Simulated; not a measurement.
# AsH₂+ (triplet): trial inputs and their diagnosis at angle H2–As1–H3 = 180.0°

2 inputs are run for AsH₂+ (triplet) as typed; the log has to tell whether the result can be used and what must change.

Computed with an electronic-structure code, Gaussian basis. Level: the settings change from run to run.

6 further runs of the same task are left out: 5 that didn't finish, 1 set aside as unsound or not needed.

## 1. What is computed

The geometry derives from a PBE0/def2-TZVP stationary point (not a proven minimum). One angle is set to the value named; bond lengths are kept. No spin-orbit coupling is included. The filled d shell of As may be among the frozen orbitals whatever the setting's name suggests; the logs give the count.

3 atoms, charge 1, spin multiplicity 3.

Atoms are counted from 1 here; the program's logs count them from 0.

Bond lengths: As1–H2 1.511 Å, As1–H3 1.511 Å. Angles: H2–As1–H3 180.0°.

## 2. Try 1

File in.yaml:

```yaml
crystal:
  periodic: [false, false, false]
  atoms:
    - {symbol: As, position_ang: [0.000000, 0.000000, 0.000000]}
    - {symbol: H, position_ang: [0.000000, 0.000000, -1.511388]}
    - {symbol: H, position_ang: [0.000000, 0.000000, 1.511388]}
basis:
  gaussian: {orbitals: def2-TZVP}
total_charge: 1
magnetization: {spin_polarized: false, initial_magnetization: 2}
correlation: {method: caspt2, electrons: outside_noble_gas}
```

Started as:

```console
> dft run in.yaml --threads 1 --pin off --events-out ev --progress --plain --max-ram 2393MiB
```

What it wrote:

```text
Error: YAML parse error: error: line 11 column 23: unknown variant `caspt2`, expected one of mp2, rpa, ccsd, ccsd_t, bccd, bccd_t, ccsdt, ccsdt_q, ccsdt_q_b, ccsdtq, fci, sc_nevpt2, fic_nevpt4_sd, fic_mrcisd_q, fic_mrcisd_q_relaxed
  --> <input>:11:23
   |
 9 | total_charge: 1
10 | magnetization: {spin_polarized: false, initial_magnetization: 2}
11 | correlation: {method: caspt2, electrons: outside_noble_gas}
   |                       ^ unknown variant `caspt2`, expected one of mp2, rpa, ccsd, ccsd_t, bccd, bccd_t, ccsdt, ccsdt_q, ccsdt_q_b, ccsdtq, fci, sc_nevpt2, fic_nevpt4_sd, fic_mrcisd_q, fic_mrcisd_q_relaxed
```

Run time: 0.03 s. Hardware: 1 thread of Arm Neoverse V2, shared host.

Diagnosis: The run was refused. The method's name isn't one that the program knows. Fix: name one from the list in the message.

## 3. Try 2

File in.yaml:

```yaml
crystal:
  periodic: [false, false, false]
  atoms:
    - {symbol: As, position_ang: [0.000000, 0.300000, -1.461388]}
    - {symbol: H, position_ang: [0.000000, 0.000000, -1.511388]}
    - {symbol: H, position_ang: [0.000000, 0.000000, 1.511388]}
basis:
  gaussian: {orbitals: cc-pVDZ}
total_charge: 1
magnetization: {spin_polarized: true, initial_magnetization: 2}
correlation: {method: bccd, electrons: outside_noble_gas}
```

The command is unchanged.

What it wrote, shortened:

```text
Functional definition: HF
  name "HF"
  cite "Fock, Z. Phys. 61, 126 (1930) doi:10.1007/BF01340294"
  parent pbe
[...]
412 factors; integrals over basis functions are off by at most 2.5e-4 eV
[...]
mean field -60526.74221985 eV, -2224.3167500801 hartree, gradient 2.3e-6 eV, S^2 2.947147; 12 other end points of the search recorded, 0 dependent functions left out
determinant -60526.74221985 eV, -2224.3167500801 hartree, with singles and doubles -60528.66339604 eV, -2224.3873520027 hartree
determinant -60525.71480588 eV, -2224.2789933132 hartree, with singles and doubles -60527.82967605 eV, -2224.3567133582 hartree
determinant -60525.62070840 eV, -2224.2755352946 hartree, with singles and doubles -60527.69857949 eV, -2224.3518956485 hartree
determinant -60525.56247800 eV, -2224.2733953669 hartree, with singles and doubles -60527.82680017 eV, -2224.3566076717 hartree
[...]
determinant -60525.33533164 eV, -2224.2650478921 hartree, with singles and doubles -60527.57066242 eV, -2224.3471947831 hartree
determinant -60524.82234634 eV, -2224.2461960298 hartree, with singles and doubles -60527.16621022 eV, -2224.3323314387 hartree
determinant -60524.56313967 eV, -2224.2366703606 hartree, with singles and doubles -60526.89422464 eV, -2224.3223361530 hartree
determinant -60523.98318360 eV, -2224.2153573680 hartree, with singles and doubles -60526.40302429 eV, -2224.3042848732 hartree
14 core orbitals not correlated: weight in the atoms' cores, before any rotation towards them, 0.995 or more for the frozen orbitals, at most 0.001 for the correlated occupied ones
reference -60526.74221985 eV, -2224.3167500801 hartree; 4, 2 occupied and 19, 21 virtual orbitals, 412 factors
second order -1.52313005 eV of doubles, -0.00000000 eV of singles
cycle   1  -1.92719494 eV  change   -8.6e-2 eV  update   9.7e-3
[...]
cycle  17  -1.93836146 eV  change   -7.0e-7 eV  update   3.8e-6
Total energy: -60528.68058131 eV, -2224.3879835499 hartree
```

Run time: 4.7 s. Hardware: 1 thread of Arm Neoverse V2, shared host.

What is wrong: The run converged, which proves nothing about the input. One atom lies on top of another. The shortest distance is 0.30 Å, against 1.51 Å in the geometry of step 1. Its energy belongs to another geometry. Fix: restore its position.

## 4. Summary

| try | level | ended | cause | time |
| --- | --- | --- | --- | --- |
| 1 | 'caspt2'/def2-TZVP | refused | the method's name isn't one that the program knows | 0.03 s |
| 2 | BCCD on UHF/cc-pVDZ | converged | one atom lies on top of another | 4.7 s |

1 refused, 1 converged. The input that converges on a wrong geometry or spin is the dangerous one: no error points at it, so geometry and ⟨S²⟩ have to be checked.
